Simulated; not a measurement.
# TaN: stress in a strained cell, part 2 of 2

Aim: deform TaN (equal xx and yy strain of -3 %) and compute stress, forces and field gradients with LAPW, PAW and all-electron datasets made for the crystal.

DFT PBE; a database cell (COD). «Crystal datasets» are all-electron PAW datasets made for this crystal. Earlier steps stand in the parts before.

## 5. All-electron PAW on datasets made for the crystal

Contents of input.yaml:

```yaml
crystal:
  lattice:
    - [2.9565619192, 0.0, 0.0]
    - [-1.4782809596, 2.5604577299, 0.0]
    - [0.0, 0.0, 4.918]
  atoms:
    - { symbol: Ta, position: [0.0, 0.0, 0.0] }
    - { symbol: Ta, position: [0.0, 0.0, 0.5] }
    - { symbol: "N", position: [0.3333333333, 0.6666666667, 0.25] }
    - { symbol: "N", position: [0.6666666667, 0.3333333333, 0.75] }
kpoints:
  mp_grid: { grid: [9, 9, 5] }
scf:
  occupations: { method: fermi_dirac, width: 0.01 }
hamiltonian:
  xc: pbe
  pseudopotentials: { kind: all_electron, datasets: crystal }
output:
  forces: true
  stress: true
  eigenvalues: true
  efg: { contact_densities: true }
```

Run with:

```sh
> dft run input.yaml --threads 1 --pin off --max-ram 4096MiB --backend cpu --events-out ev --progress --plain --runs-dir out
```

The program printed:

```text
hamiltonian.pseudopotentials.datasets: crystal makes datasets for this crystal and solves the spheres of its atoms anew in each pass: cutoff 520.0 eV, the density's 2080.0 eV; for an error of 0.50 meV an atom under PBE, 2.0 meV for the cell; an energy difference from a run of another recipe may be off by several times the error for the cell, under r2SCAN by more, where some 0.1 meV an atom stays at smaller errors; N in spheres of 0.873 Å, 5 of its electrons in bands; Ta in spheres of 1.228 Å, 27 of its electrons in bands
band count auto-derived: 43 (N_el = 64.0; filled up to band 32; 39 by the electrons, moments and atoms)
Ta: output.efg is read without spin–orbit coupling, which moves field gradients at and beside such atoms by some per cent and up to a factor of two; PAW files take it under magnetization.noncollinear and magnetization.spin_orbit
Engine: dft
Pseudopotentials: kind: all_electron
Pseudopotential: Ta, paw, valence charge 27, recommended cutoff 520 eV (normal), Koelling and Harmon's equation, gaussian nucleus
Pseudopotential: N, paw, valence charge 5, recommended cutoff 520 eV (normal), Koelling and Harmon's equation, gaussian nucleus
Functional definition: PBE
  parameter kappa = 0.804
  parameter beta = 0.06672455060314922
  exchange = pbe_x(kappa = kappa, mu = beta*pi^2/3)
  correlation = pbe_c(beta = beta)
Crystal: 4 atoms, lattice volume = 37.230 Å³
Basis set: ecut = 520 eV, 1003 PW (Γ), exchange–correlation on 48×48×80 points (8 copies of the dense FFT grid, shifted against one another)
Bands: 43, of which v1, the nominal top of the filled ones, is band 32 counted from 1 (31 counted from 0)
Symmetry: 24 space group operations
Space group: P63/mmc (ITA 194), of the structure as read, at distance tolerance 3.3e-5 Å
k-points: 36 of 405
Non-local potential: Ta, projectors of the file, l = 0: 2, l = 1: 2, l = 2: 1, l = 3: 2
Non-local potential: N, projectors of the file, l = 0: 1, l = 1: 1
PAW form: soft (Blöchl's): semilocal exchange-correlation on the pseudo side does not see the compensation charge
PAW one-centre angular grid: Ta, 590 points (default); XC on its mesh's 1785 points in the sphere
PAW one-centre angular grid: N, 110 points (default); XC on its mesh's 1911 points in the sphere
Initial density: superposition of atomic densities (neutral atoms: chi_scale 0, normalization atom)
Initial wavefunctions: pseudopotential atomic-orbital guess
Functional: x = pbe(κ = 0.804, μ = 0.2195149727645171), c = pbe(β = 0.06672455060314922)
iter 1 solved again at ethr=3.04e-2 eV; its pass at ethr=1.00e-1 eV (dr2=1.95e1 eV) is discarded
SCF iter   1: F=—  HF=-852123.912460 eV  |F-HF|=—  |Δ(HF+E_count)|=         —  Δρ=2.14e-1  dr2=1.89e1  ethr=3.04e-2  ⟨swp⟩=2.0  Hψ=7406  notcnv=0
preconditioner: auto → Resta (q_TF=auto, 2.986 Å⁻¹)  ε∞=4.7  [insulator: Δε(μ)=0.034 eV  Ē_g=24.666 eV  σ=0.010 eV  W_gap=0.67  n_scr=22 (ndim 8)  ℏωp=47.1 eV  f_vac=0.000  D(μ)=2.41/eV (n_scr^D=22)  ε∞_Penn≈4.7]
iter 2 solved again at ethr=1.23e-3 eV; its pass at ethr=2.95e-2 eV (dr2=7.85e-1 eV) is discarded
SCF iter   2: F=—  HF=-852119.034890 eV  |F-HF|=—  |Δ(HF+E_count)|=    4.88e0  Δρ=5.27e-2  dr2=7.82e-1  ethr=1.23e-3  ⟨swp⟩=2.2  Hψ=6636  notcnv=0  defer=2
SCF iter   3: F=—  HF=-852118.824222 eV  |F-HF|=—  |Δ(HF+E_count)|=   2.11e-1  Δρ=2.89e-2  dr2=1.41e-1  ethr=1.22e-3  ⟨swp⟩=3.1  Hψ=3321  notcnv=0  defer=1
SCF iter   4: F=—  HF=-852118.821273 eV  |F-HF|=—  |Δ(HF+E_count)|=   2.95e-3  Δρ=1.36e-2  dr2=2.70e-2  ethr=2.20e-4  ⟨swp⟩=3.1  Hψ=3645  notcnv=0  defer=2
SCF iter   5: F=—  HF=-852118.825912 eV  |F-HF|=—  |Δ(HF+E_count)|=   4.64e-3  Δρ=2.61e-3  dr2=1.28e-3  ethr=4.21e-5  ⟨swp⟩=2.6  Hψ=3610  notcnv=0  defer=5
SCF iter   6: F=—  HF=-852118.826404 eV  |F-HF|=—  |Δ(HF+E_count)|=   4.93e-4  Δρ=4.49e-4  dr2=4.87e-5  ethr=2.00e-6  ⟨swp⟩=3.4  Hψ=3551  notcnv=0  defer=6
SCF iter   7: F=—  HF=-852118.826419 eV  |F-HF|=—  |Δ(HF+E_count)|=   1.41e-5  Δρ=1.99e-4  dr2=1.07e-5  ethr=7.61e-8  ⟨swp⟩=3.1  Hψ=4107  notcnv=0  defer=3
SCF iter   8: F=—  HF=-852118.826339 eV  |F-HF|=—  |Δ(HF+E_count)|=   7.98e-5  Δρ=4.68e-5  dr2=7.19e-7  ethr=1.67e-8  ⟨swp⟩=3.1  Hψ=2895  notcnv=0  defer=3
SCF iter   9: F=-852118.826338 eV  HF=-852118.826338 eV  |F-HF|=4.19e-9  |Δ(HF+E_count)|=   2.78e-7  Δρ=7.78e-6  dr2=2.20e-8  ethr=1.12e-9  ⟨swp⟩=3.1  Hψ=3435  notcnv=0  defer=2
SCF 1 converged in 9 iterations: F = -852118.826338 eV  dr2 = 2.20e-8
  Residual-converged pass: ⟨swp⟩=3.1  Hψ=2503  notcnv=0  max |occ|·‖R‖ = 6.6e-6 eV (tolerance 6.7e-6 eV)  dr2=2.19e-8  dr2_onsite=4.12e-8  max |Δocc| = 6.4e-11
SCF converged after 9 iterations
Free energy (F): -852118.826338 eV
Harris-Foulkes:  -852118.826338 eV  (|F-HF|=4.19e-9)
Internal energy: -852118.825634 eV  (E = F + TS)
E sigma→0 (E₀):  -852118.825986 eV
Entropy (-TS):   -0.000704 eV (-0.176 meV/atom)
Past the cutoff: the bands carry plane waves up to 1.75 times it, of which those up to 1.5 times it add -0.000254 eV an atom, each by itself; the spheres take 0.000113 eV an atom off the energy for waves past 1.75 times it
By the cutoff:   a pressure is off by up to 0.006 GPa (1.2 times the spheres' own share and the shells' term, over an atom's volume, and 0.004 GPa: a bound that held against runs at twice the plane waves)
Past the cutoffs: a stress includes 0.0015 GPa for waves and charges beyond them, in addition to the slope of what the spheres take
In the spheres:  the bands' charges fall short by 3.5e-7 e at most (sound up to 1e-3)
Fermi energy:    30.377868 eV
--- Per-component energies (eV) ---
  The terms above E_closure are by the made datasets' own strengths, without shells solved beside the bands.
--- Forces (eV/Å), atoms counted from 1 ---
  atom   1  Ta     0.00000000    -0.00000000     0.00000000
  atom   2  Ta     0.00000000     0.00000000     0.00000000
  atom   3  N     -0.00000000     0.00000000     0.00000000
  atom   4  N      0.00000000    -0.00000000    -0.00000000
  max |Σ_I F_I| component: 1.85e-17 eV/Å
--- Stress (GPa, compression-positive) ---
       58.438601       0.000000      -0.000000
        0.000000      58.438601       0.000000
       -0.000000       0.000000     156.818774
  P = ⅓ Tr σ = 91.2320 GPa (912.320 kbar)
--- PAW observables at the nuclei: V_zz in 10²¹ V/m², potentials from the cell's mean, atoms counted from 1 ---
  atom   1  Ta V_zz =   -20.130898   η = 0.0000   by run symmetry: allowed
            electrostatic potential = -14505.978032 V   contact ρ = 8150603.590443 e/Å³
  atom   2  Ta V_zz =   -20.130898   η = 0.0000   by run symmetry: allowed
            electrostatic potential = -14505.978032 V   contact ρ = 8150603.590443 e/Å³
  atom   3  N  V_zz =    +0.349434   η = 0.0000   by run symmetry: allowed
            electrostatic potential = -534.152698 V   contact ρ = 1414.037017 e/Å³
  atom   4  N  V_zz =    +0.349434   η = 0.0000   by run symmetry: allowed
            electrostatic potential = -534.152698 V   contact ρ = 1414.037017 e/Å³
--- Band table (eV; the first three rows and the last of 36) ---
  k-point 0: bands = ["-38.3558", "-38.0455", "-6.7906", "-4.7036", "-4.7036", "-4.3214", "-4.3214", "-3.6585", "9.9960", "10.1312", "10.1350", "10.1350", "10.1569", "10.1817", "10.1817", "10.2163", "10.2163", "10.2327", "10.2354", "10.3069", "10.3069", "10.3187", "11.0451", "14.8779", "19.8703", "22.3693", "22.3693", "24.9443", "26.6546", "26.7810", "26.7810", "28.7841", "28.7841", "29.7375", "29.7375", "33.9105", "35.0940", "35.6958", "35.6958"]
  k-point 1: bands = ["-38.3269", "-38.0759", "-6.5335", "-4.6682", "-4.6682", "-4.3590", "-4.3590", "-4.0130", "10.0123", "10.1191", "10.1434", "10.1434", "10.1632", "10.1914", "10.1914", "10.2089", "10.2089", "10.2330", "10.2351", "10.2923", "10.2926", "10.2926", "11.3703", "14.3590", "20.5246", "22.6328", "22.6328", "24.7405", "25.9107", "25.9107", "27.0309", "29.1168", "29.1168", "30.5933", "30.5933", "34.5079", "34.5440", "34.9434", "34.9434"]
  k-point 2: bands = ["-38.2506", "-38.1547", "-5.8268", "-4.8721", "-4.5744", "-4.5744", "-4.4564", "-4.4564", "10.0525", "10.0927", "10.1646", "10.1646", "10.1862", "10.1895", "10.1895", "10.2189", "10.2189", "10.2336", "10.2344", "10.2344", "10.2576", "10.2576", "12.2031", "13.2916", "21.9658", "23.3886", "23.3886", "23.5599", "24.5422", "24.5422", "28.9720", "30.0366", "30.0366", "31.0498", "31.0498", "31.9525", "34.6679", "34.6679", "35.7108"]
  k-point 35: bands = ["-38.1625", "-38.0692", "-5.5132", "-5.3670", "-5.3670", "-5.1892", "-5.1892", "-4.6202", "10.1184", "10.1184", "10.1620", "10.1655", "10.1872", "10.1972", "10.1972", "10.2006", "10.2006", "10.2032", "10.2257", "10.2359", "10.2359", "10.2674", "13.6408", "13.6408", "21.6511", "21.6511", "23.3542", "23.3542", "23.4418", "24.8771", "30.0190", "30.0190", "30.9765", "33.1376", "33.1376", "33.2956", "36.1567", "36.1567", "39.5804"]
```

Run time: 18 s. Hardware: 1 thread of Intel Xeon Platinum 8488C (Sapphire Rapids), shared host; peak memory 0.77 GiB.

This run gives: pressure 91.23 GPa; no gap; Vzz Ta1 -20.13 (η = 0.00), N3 0.35 (η = 0.00) (10²¹ V/m²).

## 6. Side by side

Stress (GPa, compression positive):

```csv
method,xx,yy,zz,yz,xz,xy
LAPW,58.44,58.44,156.82,0.00,0.00,0.00
PAW,59.16,59.16,158.00,0.00,0.00,0.00
crystal datasets,58.44,58.44,156.82,0.00,0.00,0.00
```

| method | pressure (GPa) | Vzz Ta1 (10²¹ V/m²) | Vzz N3 (10²¹ V/m²) | SCF cycles, all passes |
| --- | --- | --- | --- | --- |
| LAPW | 91.23 | – | – | 9 |
| PAW | 92.10 | -20.74 | 0.34 | 6 |
| crystal datasets | 91.23 | -20.13 | 0.35 | 9 |

## 7. Summary of results

What follows sums up all 2 parts.

| quantity | value |
| --- | --- |
| pressure | LAPW 91.23, PAW 92.10, crystal datasets 91.23 GPa |
| largest shear or deviatoric stress (LAPW) | 65.59 GPa |

The largest part of the stress beyond the pressure is 65.59 GPa in size, in the zz component; the atoms are carried along and not relaxed. No run of the undeformed cell stands beside it, so the pressure holds what the given cell had before the change. PAW: stress within 1.18 GPa of LAPW. Crystal datasets: stress within 0.01 GPa of LAPW. Spin-orbit coupling is left out, though the cell holds Ta; in elements this heavy it can shift bands and gaps by tenths of an eV.
